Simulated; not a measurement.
**YS: response to strain**

Aim: deform YS (equal xy, yz and zx engineering shear strains of -2 %) and compute stress, forces and field gradients with LAPW, PAW and all-electron datasets made for the crystal.

Method: DFT LDA, scalar-relativistic.

## (1) The system as given

The structure is cubic, space group Fm-3m (No. 225). The conventional cell has a = 5.487 Å, b = 5.487 Å, c = 5.487 Å, α = 90.00°, β = 90.00°, γ = 90.00°. Y (site symmetry m-3m) has 6 S at 2.74 Å as nearest neighbours. S (site symmetry m-3m) has 6 Y at 2.74 Å as nearest neighbours.

As a file:

```
CELL_PARAMETERS angstrom
0.00000 2.74365 2.74365
2.74365 0.00000 2.74365
2.74365 2.74365 0.00000
ATOMIC_POSITIONS crystal
Y 0.50000 0.50000 0.50000
S 0.00000 0.00000 0.00000
```

Atoms are numbered in the order of the input: Y1, S2.

## (2) After the deformation

Space group Fm-3m before, R-3m after.

## (3) All-electron LAPW

Contents of input.yaml:

```yaml
crystal:
  lattice:
    - [-0.054873, 2.7162135, 2.7162135]
    - [2.7162135, -0.054873, 2.7162135]
    - [2.7162135, 2.7162135, -0.054873]
  atoms:
    - { symbol: "Y", position: [0.5, 0.5, 0.5] }
    - { symbol: S, position: [0.0, 0.0, 0.0] }
kpoints:
  mp_grid: { grid: [8, 8, 8] }
  band_path:
    path:
      - [0.0, 0.0, 0.0]
      - [0.5, 0.5, 0.5]
      - [0.2551801333, 0.5, 0.7448198667]
      - [-0.2551801333, 0.2551801333, 0.5]
      - [0.0, 0.0, 0.5]
      - [0.0, 0.0, 0.0]
      - [-0.3775900666, 0.0, 0.3775900666]
      - [0.0, 0.3775900666, 0.6224099334]
      - [0.0, 0.5, 0.5]
    npoints: 5
scf:
  occupations: { method: fermi_dirac, width: 0.01 }
hamiltonian:
  xc: lda
  pseudopotentials: { kind: all_electron, lapw: { basis_error: 0.00025 } }
output:
  forces: true
  stress: true
  eigenvalues: true
```

The run is started by

```sh
$ dft run input.yaml --threads 1 --pin off --max-ram 3072MiB --backend cpu --events-out ev --progress --plain --runs-dir out
```

The program printed, shortened:

```text
LAPW: plane waves up to 7.624 Å⁻¹, error target 2.5e-4 eV per atom; small_component_spin mean_spin; S in spheres of 1.263 Å, 14 of its electrons in bands, Dirac shells []; Y in spheres of 1.481 Å, 29 of its electrons in bands, Dirac shells []
[...]
Pseudopotentials: kind: all_electron
Pseudopotential: Y, LAPW, valence charge 29, Koelling and Harmon's equation, gaussian nucleus
Pseudopotential: S, LAPW, valence charge 14, Koelling and Harmon's equation, gaussian nucleus
Functional definition: SPW92
[...]
Crystal: 2 atoms, lattice volume = 41.294 Å³
Basis set: ecut = 221.42825679028277 eV, 319 PW (Γ), exchange–correlation at level 2
Bands: 26, of which v1, the nominal top of the filled ones, is band 22 counted from 1 (21 counted from 0)
Symmetry: 12 space group operations
Space group: R-3m (ITA 166), of the structure as read, at distance tolerance 3.5e-5 Å
k-points: 65 of 512
[...]
SCF iter   1: F=—  HF=-102851.164684 eV  |F-HF|=—  |Δ(HF+E_count)|=         —  Δρ=2.74e-2  dr2=5.98e-1  ethr=1.39e-3  ⟨swp⟩=2.0  Hψ=10689  notcnv=0
[...]
the basis was enlarged: its passes take 100.4 KiB over the memory plan, 1 of 1 planned eigensolver slots
[...]
SCF iter   6: F=-102850.951454 eV  HF=-102850.951454 eV  |F-HF|=2.08e-8  |Δ(HF+E_count)|=   7.53e-8  Δρ=9.74e-6  dr2=2.35e-8  ethr=2.51e-9  ⟨swp⟩=2.0  Hψ=5175  notcnv=0
[...]
NSCF: frozen V_eff on 41 k-points
SCF converged after 6 iterations
Free energy (F): -102850.951454 eV
[...]
E sigma→0 (E₀):  -102850.951164 eV
Entropy (-TS):   -0.000579 eV (-0.290 meV/atom)
Fermi energy:    13.706712 eV
[...]
--- Forces (eV/Å), atoms counted from 1 ---
  atom   1  Y     -0.00000000    -0.00000000     0.00000000
  atom   2  S      0.00000000    -0.00000000     0.00000000
[...]
--- Stress (GPa, compression-positive) ---
       -3.767886       0.626626       0.626626
        0.626626      -3.767886       0.626626
        0.626626       0.626626      -3.767886
  P = ⅓ Tr σ = -3.7679 GPa (-37.679 kbar)
--- Band table (eV; the first three rows and the last of 65) ---
[...]
```

Wall time 17 s (1 thread of Intel Xeon Platinum 8488C (Sapphire Rapids), shared host); peak memory 0.41 GiB.

This run gives: pressure -3.77 GPa; no gap.

## (4) PAW on the default files

Contents of input.yaml:

```yaml
crystal:
  lattice:
    - [-0.054873, 2.7162135, 2.7162135]
    - [2.7162135, -0.054873, 2.7162135]
    - [2.7162135, 2.7162135, -0.054873]
  atoms:
    - { symbol: "Y", position: [0.5, 0.5, 0.5] }
    - { symbol: S, position: [0.0, 0.0, 0.0] }
kpoints:
  mp_grid: { grid: [8, 8, 8] }
scf:
  occupations: { method: fermi_dirac, width: 0.01 }
hamiltonian:
  xc: lda
  pseudopotentials: { kind: paw }
output:
  forces: true
  stress: true
  eigenvalues: true
  efg: { contact_densities: true }
```

The run is started by

```sh
$ dft run input.yaml --threads 1 --pin off --max-ram 3072MiB --backend cpu --events-out ev --progress --plain --runs-dir out
```

The program printed, shortened:

```text
Y: output.efg is read without spin–orbit coupling, which moves field gradients at and beside such atoms by some per cent and up to a factor of two; PAW files take it under magnetization.noncollinear and magnetization.spin_orbit
[...]
Pseudopotentials: kind: paw
Pseudopotential: Y, paw, valence charge 11, recommended cutoff 420 eV (normal)
Pseudopotential: S, paw, valence charge 6, recommended cutoff 420 eV (normal)
Functional definition: SPW92
[...]
Crystal: 2 atoms, lattice volume = 41.294 Å³
Basis set: ecut = 420 eV, 833 PW (Γ)
Bands: 13, of which v1, the nominal top of the filled ones, is band 9 counted from 1 (8 counted from 0)
Symmetry: 12 space group operations
Space group: R-3m (ITA 166), of the structure as read, at distance tolerance 3.5e-5 Å
k-points: 65 of 512
[...]
--- Forces (eV/Å), atoms counted from 1 ---
  atom   1  Y     -0.00000000    -0.00000000     0.00000000
  atom   2  S      0.00000000     0.00000000    -0.00000000
[...]
--- Stress (GPa, compression-positive) ---
       -3.782814       0.626958       0.626958
        0.626958      -3.782814       0.626958
        0.626958       0.626958      -3.782814
  P = ⅓ Tr σ = -3.7828 GPa (-37.828 kbar)
--- PAW observables at the nuclei: V_zz in 10²¹ V/m², potentials from the cell's mean, atoms counted from 1 ---
  atom   1  Y  V_zz =    +0.301426   η = 0.0000   by run symmetry: allowed
            electrostatic potential = -5717.180736 V   contact ρ = 441917.886616 e/Å³
  atom   2  S  V_zz =    -0.428010   η = 0.0000   by run symmetry: allowed
            electrostatic potential = -1637.615459 V   contact ρ = 19600.342870 e/Å³
--- Band table (eV; the first three rows and the last of 65) ---
  k-point 0: bands = ["-31.0510", "-11.0382", "-11.0382", "-11.0150", "-2.8539", "8.7698", "8.7698", "8.9085", "11.8433", "11.8433", "12.1463", "12.7985", "12.7985"]
[...]
```

It took 4.3 s on 1 thread of Intel Xeon Platinum 8488C (Sapphire Rapids), shared host; peak memory 0.41 GiB.

In short: pressure -3.78 GPa; no gap; Vzz Y1 0.30 (η = 0.00), S2 -0.43 (η = 0.00) (10²¹ V/m²).

## (5) Datasets made for this crystal

input.yaml, as its differences from that of step 4:

```diff
@@ -14,3 +14,3 @@
   xc: lda
-  pseudopotentials: { kind: paw }
+  pseudopotentials: { kind: all_electron, datasets: crystal }
 output:
```

The run is started by

```sh
$ dft run input.yaml --threads 1 --pin off --max-ram 3072MiB --backend cpu --events-out ev --progress --plain --runs-dir out
```

The program printed, shortened:

```text
[...]
band count auto-derived: 15 (N_el = 17.0; filled up to band 9; 13 by the electrons, moments and atoms)
Y: output.efg is read without spin–orbit coupling, which moves field gradients at and beside such atoms by some per cent and up to a factor of two; PAW files take it under magnetization.noncollinear and magnetization.spin_orbit
[...]
Pseudopotentials: kind: all_electron
Pseudopotential: Y, paw, valence charge 11, recommended cutoff 240 eV (normal), Koelling and Harmon's equation, gaussian nucleus
Pseudopotential: S, paw, valence charge 6, recommended cutoff 240 eV (normal), Koelling and Harmon's equation, gaussian nucleus
Functional definition: SPW92
[...]
Crystal: 2 atoms, lattice volume = 41.294 Å³
Basis set: ecut = 240 eV, 337 PW (Γ)
Bands: 15, of which v1, the nominal top of the filled ones, is band 9 counted from 1 (8 counted from 0)
Symmetry: 12 space group operations
[...]
--- Forces (eV/Å), atoms counted from 1 ---
  atom   1  Y      0.00000000     0.00000000     0.00000000
  atom   2  S     -0.00000000     0.00000000     0.00000000
[...]
--- Stress (GPa, compression-positive) ---
       -3.766800       0.626628       0.626628
        0.626628      -3.766800       0.626628
        0.626628       0.626628      -3.766800
  P = ⅓ Tr σ = -3.7668 GPa (-37.668 kbar)
--- PAW observables at the nuclei: V_zz in 10²¹ V/m², potentials from the cell's mean, atoms counted from 1 ---
  atom   1  Y  V_zz =    +0.298591   η = 0.0000   by run symmetry: allowed
            electrostatic potential = -5713.047196 V   contact ρ = 441977.996270 e/Å³
  atom   2  S  V_zz =    -0.428572   η = 0.0000   by run symmetry: allowed
            electrostatic potential = -1634.304903 V   contact ρ = 19618.118592 e/Å³
--- Band table (eV; the first three rows and the last of 65) ---
  k-point 0: bands = ["-29.4741", "-9.4588", "-9.4588", "-9.4356", "-1.2769", "10.3457", "10.3457", "10.4843", "13.4197", "13.4197", "13.7227", "14.3750", "14.3750"]
[...]
```

Wall time 6.7 s (1 thread of Intel Xeon Platinum 8488C (Sapphire Rapids), shared host); peak memory 0.45 GiB.

In short: pressure -3.77 GPa; no gap; Vzz Y1 0.30 (η = 0.00), S2 -0.43 (η = 0.00) (10²¹ V/m²).

## (6) Side by side

Stress (GPa, compression positive):

| method | xx | yy | zz | yz | xz | xy |
| --- | --- | --- | --- | --- | --- | --- |
| LAPW | -3.77 | -3.77 | -3.77 | 0.63 | 0.63 | 0.63 |
| PAW | -3.78 | -3.78 | -3.78 | 0.63 | 0.63 | 0.63 |
| crystal datasets | -3.77 | -3.77 | -3.77 | 0.63 | 0.63 | 0.63 |

```
          method  pressure (GPa)  Vzz Y1 (10²¹ V/m²)  Vzz S2 (10²¹ V/m²)  SCF cycles, all passes
            LAPW           -3.77                   –                   –                       6
             PAW           -3.78                0.30               -0.43                       6
crystal datasets           -3.77                0.30               -0.43                       7
```

## (7) Summary of results

| quantity | value |
| --- | --- |
| pressure | LAPW -3.77, PAW -3.78, crystal datasets -3.77 GPa |
| largest shear or deviatoric stress (LAPW) | 0.63 GPa |

The largest part of the stress beyond the pressure is 0.63 GPa in size; the atoms are carried along and not relaxed. No run of the undeformed cell stands beside it, so the pressure holds what the given cell had before the change. Crystal datasets: stress within 0.01 GPa of LAPW.
